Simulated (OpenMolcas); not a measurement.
# C2H5Br (bromoethane) at r2SCAN50/def2-TZVP

Aim: the vertical electron affinity of C2H5Br (bromoethane) at r2SCAN50/def2-TZVP, from 2 runs. 

The results are computed with OpenMolcas 26.06.

**What was measured.**

From NIST CCCBDB, for the gas: dipole moment 2.03 D.

How close the calculation comes is told below.

## Step 1: The molecule

C2H5Br has 8 atoms, charge 0, and is taken as a singlet. As SMILES, `CCBr`. The coordinates come from a PBE0-D4/def2-TZVP relaxation.

Bond lengths: C1–C2 1.506 Å, C2–Br3 1.950 Å, C1–H4 1.095 Å, C1–H5 1.091 Å, C1–H6 1.091 Å, C2–H7 1.088 Å, C2–H8 1.088 Å. Some angles: C1–C2–Br3 111.6°, C1–C2–H7 112.5°, C1–C2–H8 112.5°, Br3–C2–H7 105.3°, Br3–C2–H8 105.3°, C2–C1–H4 109.4°, C2–C1–H5 111.3°, C2–C1–H6 111.3°, H7–C2–H8 109.2°, H4–C1–H5 108.3°.

## Step 2: Energy and gradient at r2SCAN50/def2-TZVP

Input file job.inp:

```
&GATEWAY
BasLib = $CurrDir
Coord
8
angstrom
C       -0.429100       0.590100      -0.328800
C        0.243000      -0.639200       0.222500
Br       1.994500      -0.223400       0.972400
H       -1.406200       0.316400      -0.739300
H        0.162900       1.040400      -1.126700
H       -0.582800       1.339300       0.449000
H        0.428800      -1.390300      -0.542500
H       -0.318900      -1.090600       1.037600
Basis = def2-TZVP
Group = NoSym
&SEWARD
GridInput
Grid=UltraFine
End of Grid
&SCF
KSDFT = HYB_MGGA_XC_R2SCAN50
PrOrbitals = 1 1
&ALASKA
```

The basis set def2-TZVP is read from a file made from the Basis Set Exchange's data (not shown).

On the command line:

```
export MOLCAS_MEM=1860
pymolcas job.inp > job.log
```

What it wrote:

```text
--- Start Module: gateway ---
[...]
--- Stop Module: gateway /rc=_RC_ALL_IS_WELL_ ---
[...]
      Basis functions          140
[...]
--- Start Module: scf ---
[...]
       Convergence after  11 Iterations
[...]
::    Total KS-DFT energy                           -2653.3321392834
[...]
      Total spin, S                                     0.0000000000
[...]
      Total electronic charge=   52.000000
      Total            charge=   -0.000000
[...]
      Dipole Moment (debye):
      Origin of the operator (angstrom)=    1.4213   -0.1668    0.6904
                   X= -2.0728E+00               Y= -2.8704E-01               Z= -9.2640E-01           Total=  2.2884E+00
      Quadrupole Moment (debye*angstrom):
[...]
--- Stop Module: scf /rc=_RC_ALL_IS_WELL_ ---
[...]
--- Start Module: alaska ---
[...]
 *              Molecular gradients               *
 **************************************************
  Irreducible representation: a
 ------------------------------------------------------------------------------------------
                              X                       Y                       Z
 ------------------------------------------------------------------------------------------
  C1                4.79378640438455E-04   -1.46281939858106E-03    4.89172414810390E-04
  C2               -9.36092413557077E-05    2.06583863433352E-03   -4.16396958542009E-04
  BR3               5.71206034641136E-03    9.73396268128646E-04    2.51617071515575E-03
  H4               -5.53501378971344E-03   -1.19468268550160E-03   -2.39375166049816E-03
  H5                3.05415664144126E-03    2.73742662759391E-03   -4.56165289760202E-03
  H6               -1.06661447098677E-03    4.38960525575771E-03    4.15608358101771E-03
  H7                8.80666093424021E-04   -4.61684122409789E-03   -4.45486451798516E-03
  H8               -3.43102421973818E-03   -2.89192347771383E-03    4.66523932371476E-03
[...]
--- Stop Module: alaska /rc=_RC_ALL_IS_WELL_ ---
[...]
```

Wall time 98 s (1 thread of Arm Neoverse V1, shared host); peak memory 1.1 GiB.

## Step 3: The doublet anion

job.inp: that of step 2 with these lines changed.

```diff
@@ -1,4 +1,6 @@
-&GATEWAY
-BasLib = $CurrDir
-Coord
+>>> EXPORT MOLCAS_PRINT=2
+&gateway
+baslib
+$CurrDir
+coord
 8
@@ -13,11 +15,20 @@
 H       -0.318900      -1.090600       1.037600
-Basis = def2-TZVP
-Group = NoSym
-&SEWARD
-GridInput
+basis
+def2-TZVP
+group
+NoSym
+&seward
+gridinput
 Grid=UltraFine
 End of Grid
-&SCF
-KSDFT = HYB_MGGA_XC_R2SCAN50
-PrOrbitals = 1 1
-&ALASKA
+&scf
+uhf
+charge
+-1
+spin
+2
+ksdft
+HYB_MGGA_XC_R2SCAN50
+prorbitals
+1 1
+&alaska
```

The basis set def2-TZVP is read from a file made from the Basis Set Exchange's data (not shown).

On the command line:

```
export MOLCAS_MEM=1860
pymolcas job.inp > job.log
```

What it wrote:

```text
--- Start Module: gateway ---
[...]
--- Stop Module: gateway /rc=_RC_ALL_IS_WELL_ ---
[...]
      Basis functions          140
[...]
--- Start Module: scf ---
[...]
       Convergence after  19 Iterations
[...]
::    Total KS-DFT energy                           -2653.2570696116
[...]
      Total spin, S                                     0.5033015179
[...]
      Total electronic charge=   53.000000
      Total            charge=   -1.000000
[...]
      Dipole Moment (debye):
      Origin of the operator (angstrom)=    1.4213   -0.1668    0.6904
                   X= -2.4193E-01               Y=  4.1833E-01               Z= -1.9388E-01           Total=  5.2069E-01
      Center of Charge (angstrom)
[...]
--- Stop Module: scf /rc=_RC_ALL_IS_WELL_ ---
[...]
--- Start Module: alaska ---
[...]
 *              Molecular gradients               *
 **************************************************
  Irreducible representation: a
 ------------------------------------------------------------------------------------------
                              X                       Y                       Z
 ------------------------------------------------------------------------------------------
  C1                7.98272317130166E-03    1.25958375507431E-02    1.37348235386714E-03
  C2                8.83547878905517E-02    1.86347008363559E-02    3.82896914213933E-02
  BR3              -1.15424085324040E-01   -3.13613453206811E-02   -4.86689091030570E-02
  H4                1.32260042089616E-02   -3.48965536048673E-03    6.92041455102488E-03
  H5               -1.10509679719452E-02   -7.78628768754563E-03    1.27743093960420E-02
  H6                1.36667096505039E-03   -1.27627820520284E-02   -1.34534176438104E-02
  H7                7.06024226188373E-04    1.49185742087741E-02    1.63105616894330E-02
  H8                1.48388428338171E-02    9.25095782481788E-03   -1.35461326650015E-02
[...]
--- Stop Module: alaska /rc=_RC_ALL_IS_WELL_ ---
[...]
```

It took 3.7 min on 1 thread of Arm Neoverse V1, shared host; peak memory 1.1 GiB.

## Step 4: Results

At r2SCAN50/def2-TZVP:

| quantity | value |
| --- | --- |
| singlet C2H5Br: total energy | -2653.33214 Eh |
| singlet C2H5Br: dipole moment | 2.29 D |
| singlet C2H5Br: HOMO energy | -9.22 eV |
| singlet C2H5Br: LUMO energy | 1.21 eV |
| singlet C2H5Br: HOMO–LUMO gap | 10.43 eV |
| singlet C2H5Br: largest force on an atom | 0.333 eV/Å |
| doublet anion: total energy | -2653.25707 Eh |
| doublet anion: HOMO energy (highest over α and β) | 2.95 eV |
| doublet anion: LUMO energy (lowest over α and β) | 6.48 eV |
| doublet anion: ⟨S²⟩ | 0.757 |
| vertical electron affinity (to the doublet anion) | -2.043 eV |

What this shows: This program's gradients are faulty for this kind of reference, so any forces in the log (doublet anion) can't be trusted; the energy can. The anion lies 2.04 eV (47 kcal/mol) above the neutral: the electron isn't bound at this level, and such a value depends on the basis. Without diffuse functions anions come out too high. The largest force (singlet C2H5Br) is 0.33 eV/Å: the shape isn't a stationary point for this species at this level. Mulliken charges (singlet C2H5Br) run from -0.37 on C1 to +0.14 on H7. At r2SCAN50/def2-TZVP: The measured dipole moment is 2.03 D (NIST CCCBDB); the computed value is 0.26 D (13 %) too high. The HOMO (doublet anion) lies at positive energy, 2.95 eV; only total energies tell whether the electron is bound.
